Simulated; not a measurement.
# HfB: varying the input, part 2 of 2

Aim: change settings of a sound input for HfB at random, sound and unsound, see how each run ends, and step back from each failure until it runs.

DFT PBE, scalar-relativistic, plane waves, PAW for the reference; the trials change it, as their inputs show. Earlier steps stand in the parts before.

These settings were drawn at random to show what each does; none of the numbers is a converged property of the crystal.

The input of step 2, to which the differences refer:

```yaml
crystal:
  lattice:
    - [0.0, 2.31, 2.31]
    - [2.31, 0.0, 2.31]
    - [2.31, 2.31, 0.0]
  atoms:
    - { symbol: Hf, position: [0.5, 0.5, 0.5] }
    - { symbol: B, position: [0.0, 0.0, 0.0] }
basis:
  ecutwfc: 420
kpoints:
  mp_grid: { grid: [8, 8, 8] }
hamiltonian:
  xc: pbe
scf:
  occupations: { method: gaussian, width: 0.1 }
output:
  forces: true
  stress: true
  eigenvalues: true
```

## (7) Trial 5

input.yaml

```yaml
crystal:
  lattice:
    - [0.0, 2.31, 2.31]
    - [2.31, 0.0, 2.31]
    - [2.31, 2.31, 0.0]
  atoms:
    - { symbol: Hf, position: [0.5, 0.5, 0.5] }
    - { symbol: B, position: [0.0, 0.0, 0.0] }
basis: {}
kpoints:
  mp_grid: { grid: [8, 8, 8] }
hamiltonian:
  xc: pbe
scf:
  occupations: { method: fermi_dirac, width: 0.064 }
  n_extra_bands: 5
  max_iter: 2
  convergence: { accept_max_iter: true }
output:
  forces: true
  stress: true
  eigenvalues: true
magnetization:
  spin_polarized: true
```

The run is started by

```bash
> dft run input.yaml --threads 1 --pin off --max-ram 1331MiB --backend cpu --events-out ev --progress --plain --runs-dir out
```

What it wrote:

```text
Warning: output.stress: scf.convergence.accept_max_iter lets an SCF close with its threshold on dr2 unmet. What such a close leaves in the stress no threshold then bounds, and a free energy that looks settled does not show it. To mend it, remove scf.convergence.accept_max_iter
settings of this run that can trade accuracy for cost: scf.convergence.accept_max_iter: true. Do not mix this run's numbers with those of runs without the same settings; the input reference describes each key
Warning: RAYON_NUM_THREADS=1 ignored (pool sized by the plan → 1); use --threads N
scf.n_extra_bands = 5 over 15 filled bands (N_el = 29.0): the run solves 20 bands
Engine: dft, x86_64-unknown-linux-gnu
Pseudopotentials: kind: paw
Pseudopotential: Hf, paw, valence charge 26, recommended cutoff 420 eV (normal), Hf.paw
Pseudopotential: B, paw, valence charge 3, recommended cutoff 420 eV (normal), B.paw
Functional definition: PBE
  parameter kappa = 0.804
  parameter beta = 0.06672455060314922
  exchange = pbe_x(kappa = kappa, mu = beta*pi^2/3)
  correlation = pbe_c(beta = beta)
Crystal: 2 atoms, lattice volume = 24.653 Å³
Basis set: ecut = 420 eV, 531 PW (Γ), exchange–correlation on 48×48×48 points (8 copies of the dense FFT grid, shifted against one another)
Bands: 20, of which v1, the nominal top of the filled ones, is band 15 counted from 1 (14 counted from 0)
Symmetry: 48 space group operations
Space group: Fm-3m (ITA 225), of the structure as read, at distance tolerance 2.9e-5 Å
k-points: 29 of 512
Non-local potential: Hf, projectors of the file, l = 0: 3, l = 1: 2, l = 2: 2, l = 3: 3
Non-local potential: B, projectors of the file, l = 0: 2, l = 1: 2, l = 2: 1
PAW form: soft (Blöchl's): semilocal exchange-correlation on the pseudo side does not see the compensation charge
PAW one-centre angular grid: Hf, 590 points (default); XC on 64 Gauss nodes
PAW one-centre angular grid: B, 110 points (default); XC on 64 Gauss nodes
Initial density: superposition of atomic densities (chi_scale 0.1, normalization cell, long waves kept (reshape's long-wave potential 0.00 eV rms))
Initial wavefunctions: pseudopotential atomic-orbital guess
Functional: x = pbe(κ = 0.804, μ = 0.2195149727645171), c = pbe(β = 0.06672455060314922)
SCF iter   1: F=—  HF=-15878.503279 eV  |F-HF|=—  |Δ(HF+E_count)|=         —  Δρ=3.94e-2 (↑3.94e-2 ↓3.94e-2)  dr2=2.11e0  dr2_m=0.00e0  M=0.000 μB ∫|m|=0.000 μB  β_m=0.30  ethr=3.10e-3  ⟨swp⟩=5.3  Hψ=6031  notcnv=0
preconditioner: auto → Kerker (q_TF=auto, 2.803 Å⁻¹)  [metal: Δε(μ)=0.098 eV  Ē_g=18.161 eV  σ=0.064 eV  W_gap=0.36  n_scr=14 (ndim 8)  ℏωp=38.9 eV  f_vac=0.000  D(μ)=1.12/eV (n_scr^D=14)]
spin=Collinear: Kerker preconditioning applied to the charge; magnetization (m = ρ↑ − ρ↓) channel mixes plain (no charge-response kernel on spin).
SCF iter   2: F=-15877.370121 eV  HF=-15878.119413 eV  |F-HF|=7.49e-1  |Δ(HF+E_count)|=   3.84e-1  Δρ=2.68e-2 (↑2.68e-2 ↓2.68e-2)  dr2=9.65e-1  dr2_m=0.00e0  M=0.000 μB ∫|m|=0.000 μB  ethr=3.10e-3  ⟨swp⟩=5.4  Hψ=4115  notcnv=0
stopped at the declared iteration budget: scf.max_iter = 2 spent with dr2 = 9.6e-1 eV against the standard gate 1.0e-7 eV (scf.convergence.accept_max_iter; the run is reported unconverged — every observable carries the unconverged density's error)
SCF 1 stopped at its iteration budget after 2 iterations (unconverged): F = -15877.370121 eV  dr2 = 9.65e-1
SCF stopped at the declared iteration budget after 2 iterations (unconverged)
Magnetization: 0.0000 μB (14.5000 up, 14.5000 down)
Absolute magnetization: 0.0000 μB (∫|ρ↑−ρ↓|)
Spin contamination: 0.0000 ħ² per cell (⟨S²⟩ above its minimum at these occupations)
Per-site moments (μB) at R_I (Å): [(0.0, 0.9528750000000001), (0.0, 0.9528750000000001)]
Free energy (F): -15877.370121 eV
Harris-Foulkes:  -15878.119413 eV  (|F-HF|=7.49e-1)
Internal energy: -15877.356000 eV  (E = F + TS)
E sigma→0 (E₀):  -15877.363060 eV
Entropy (-TS):   -0.014121 eV (-7.060 meV/atom)
Fermi energy:    19.501317 eV
--- Per-component energies (eV) ---
  E_band       = 139.189696
  E_kinetic    = 475.977707
  E_local      = -4980.634799  (includes V_loc(G=0)·N_el)
  E_nonlocal   = -1229.853023
  E_hartree    = 2356.980480
  E_xc         = -334.312607
  E_vxc        = -307.312663  (∫ρ·V_xc dr)
  E_paw        = -7006.219190  (= ΣΔE_a)
  E_vpaw       = 1414.462163  (= ΣTr[D̂ρ^β])
  E_aug_tail   = -0.000005  (compensation charges beyond the density's cutoff)
  E_ewald      = -5159.294563
  E_smearing   = -0.014121  (= −TS)
  E_closure    = -0.000000  (closes the sum)
  Σ components = -15877.370121   (vs F -15877.370121, Δ=0.00e0)
--- Forces (eV/Å), atoms counted from 1 ---
  atom   1  Hf     0.00000000     0.00000000     0.00000000
  atom   2  B     -0.00000000    -0.00000000     0.00000000
  max |Σ_I F_I| component: 4.85e-22 eV/Å
--- Stress (GPa, compression-positive) ---
       29.474521       0.000000      -0.000000
       -0.000000      29.474521      -0.000000
        0.000000       0.000000      29.474521
  P = ⅓ Tr σ = 29.4745 GPa (294.745 kbar)
--- Band table (eV; the first three rows and the last of 58) ---
  k-point 0 ↑: bands = ["-39.1918", "-7.9153", "-7.9153", "-7.9153", "9.8405", "10.6995", "10.6995", "10.6995", "10.7360", "10.8178", "10.8178", "10.8178", "22.0841", "22.0841", "22.0841", "23.0190", "23.0190", "23.0190", "24.1224", "24.1224"]
  k-point 1 ↑: bands = ["-39.1846", "-8.0381", "-7.9272", "-7.9272", "10.2759", "10.7065", "10.7100", "10.7100", "10.7429", "10.8078", "10.8078", "10.8182", "20.5331", "21.0281", "21.0281", "22.7889", "22.7889", "23.9195", "26.3062", "26.3062"]
  k-point 2 ↑: bands = ["-39.1672", "-8.3226", "-7.9556", "-7.9556", "10.6667", "10.7360", "10.7360", "10.7611", "10.7862", "10.7862", "10.8192", "11.5036", "18.5118", "19.4194", "19.4194", "23.9286", "23.9286", "24.6808", "29.3088", "29.3088"]
  k-point 28 ↓: bands = ["-39.1260", "-8.4116", "-8.4116", "-8.1987", "10.7382", "10.7453", "10.7540", "10.7540", "10.7703", "10.7703", "10.8061", "13.6193", "18.1072", "18.2347", "18.2348", "25.0977", "25.0977", "27.9356", "28.0264", "30.9963"]
settings of this run that can trade accuracy for cost: scf.convergence.accept_max_iter: true. Do not mix this run's numbers with those of runs without the same settings; the input reference describes each key
```

Run time: 1.2 s. Hardware: 1 thread of an x86-64 CPU, shared host; peak memory 0.32 GiB.

The run stops unconverged after 2 SCF iterations (the limit was accepted, so it prints numbers of an unconverged density).

## (8) Trial 5, with the SCF limits set back

input.yaml: that of step 7 with these lines changed.

```diff
@@ -16,4 +16,3 @@
   n_extra_bands: 5
-  max_iter: 2
-  convergence: { accept_max_iter: true }
+  max_iter: 54
 output:
```

The run is started by

```bash
> dft run input.yaml --threads 1 --pin off --max-ram 1331MiB --backend cpu --events-out ev --progress --plain --runs-dir out
```

What it wrote, cut to the lines that bear on the results:

```text
Warning: RAYON_NUM_THREADS=1 ignored (pool sized by the plan → 1); use --threads N
scf.n_extra_bands = 5 over 15 filled bands (N_el = 29.0): the run solves 20 bands
[...]
Pseudopotentials: kind: paw
Pseudopotential: Hf, paw, valence charge 26, recommended cutoff 420 eV (normal), Hf.paw
Pseudopotential: B, paw, valence charge 3, recommended cutoff 420 eV (normal), B.paw
Functional definition: PBE
[...]
Crystal: 2 atoms, lattice volume = 24.653 Å³
Basis set: ecut = 420 eV, 531 PW (Γ), exchange–correlation on 48×48×48 points (8 copies of the dense FFT grid, shifted against one another)
Bands: 20, of which v1, the nominal top of the filled ones, is band 15 counted from 1 (14 counted from 0)
Symmetry: 48 space group operations
Space group: Fm-3m (ITA 225), of the structure as read, at distance tolerance 2.9e-5 Å
k-points: 29 of 512
[...]
Magnetization: 0.0000 μB (14.5000 up, 14.5000 down)
Absolute magnetization: 0.0000 μB (∫|ρ↑−ρ↓|)
Spin contamination: 0.0000 ħ² per cell (⟨S²⟩ above its minimum at these occupations)
Per-site moments (μB) at R_I (Å): [(0.0, 0.9528750000000001), (0.0, 0.9528750000000001)]
Free energy (F): -15877.808231 eV
[...]
E sigma→0 (E₀):  -15877.799953 eV
Entropy (-TS):   -0.016557 eV (-8.278 meV/atom)
Fermi energy:    19.722400 eV
[...]
--- Forces (eV/Å), atoms counted from 1 ---
  atom   1  Hf     0.00000000    -0.00000000     0.00000000
  atom   2  B     -0.00000000     0.00000000    -0.00000000
[...]
--- Stress (GPa, compression-positive) ---
       29.874206       0.000000       0.000000
        0.000000      29.874206      -0.000000
        0.000000      -0.000000      29.874206
  P = ⅓ Tr σ = 29.8742 GPa (298.742 kbar)
--- Band table (eV; the first three rows and the last of 58) ---
  k-point 0 ↑: bands = ["-40.2203", "-8.7219", "-8.7219", "-8.7219", "9.7922", "9.7928", "9.7928", "9.7928", "9.8839", "9.8839", "9.8839", "10.0932", "21.8287", "21.8287", "21.8287", "23.6975", "23.6975", "23.6975", "23.8456", "23.8456"]
[...]
```

Run time: 1.4 s. Hardware: 1 thread of an x86-64 CPU, shared host; peak memory 0.34 GiB.

The run converges in 12 SCF iterations on 29 irreducible k-points: energy 0.47 meV per atom below the reference, pressure 29.87 GPa, no gap on the mesh, cell moment 0.00 μB. It warns that no starting moments were given.

## (9) The trials side by side

What follows sums up all 2 parts.

| trial | keys drawn | first outcome | set back | last run, energy against the reference (per atom) | its CPU time |
| --- | --- | --- | --- | --- | --- |
| 1 | the band count, the SCF limits, the solver, the spin settings | converged | none | n/a | 6.2 s |
| 2 | the wavefunction cutoff, the SCF limits, the occupations, the search for lower states, the task | converged | none | 1.70 eV | 0.9 s |
| 3 | the wavefunction cutoff, the spin settings | converged | none | -1.24 meV | 3.9 s |
| 4 | the Hubbard term, the charge, the SCF limits, the k-points, the mixing, the search for lower states, the task | converged | none | n/a | 1.8 s |
| 5 | the band count, the wavefunction cutoff, the SCF limits, the occupations, the spin settings | not converged | the SCF limits | -0.47 meV | 1.4 s |

Of the 5 drawn inputs in this table 4 converged at once. Energies (at zero smearing) are compared only where functional, U, dispersion, potentials, charge, fields and number of atoms are the reference's. These settings were drawn at random to show what each does; none of the numbers is a converged property of the crystal.
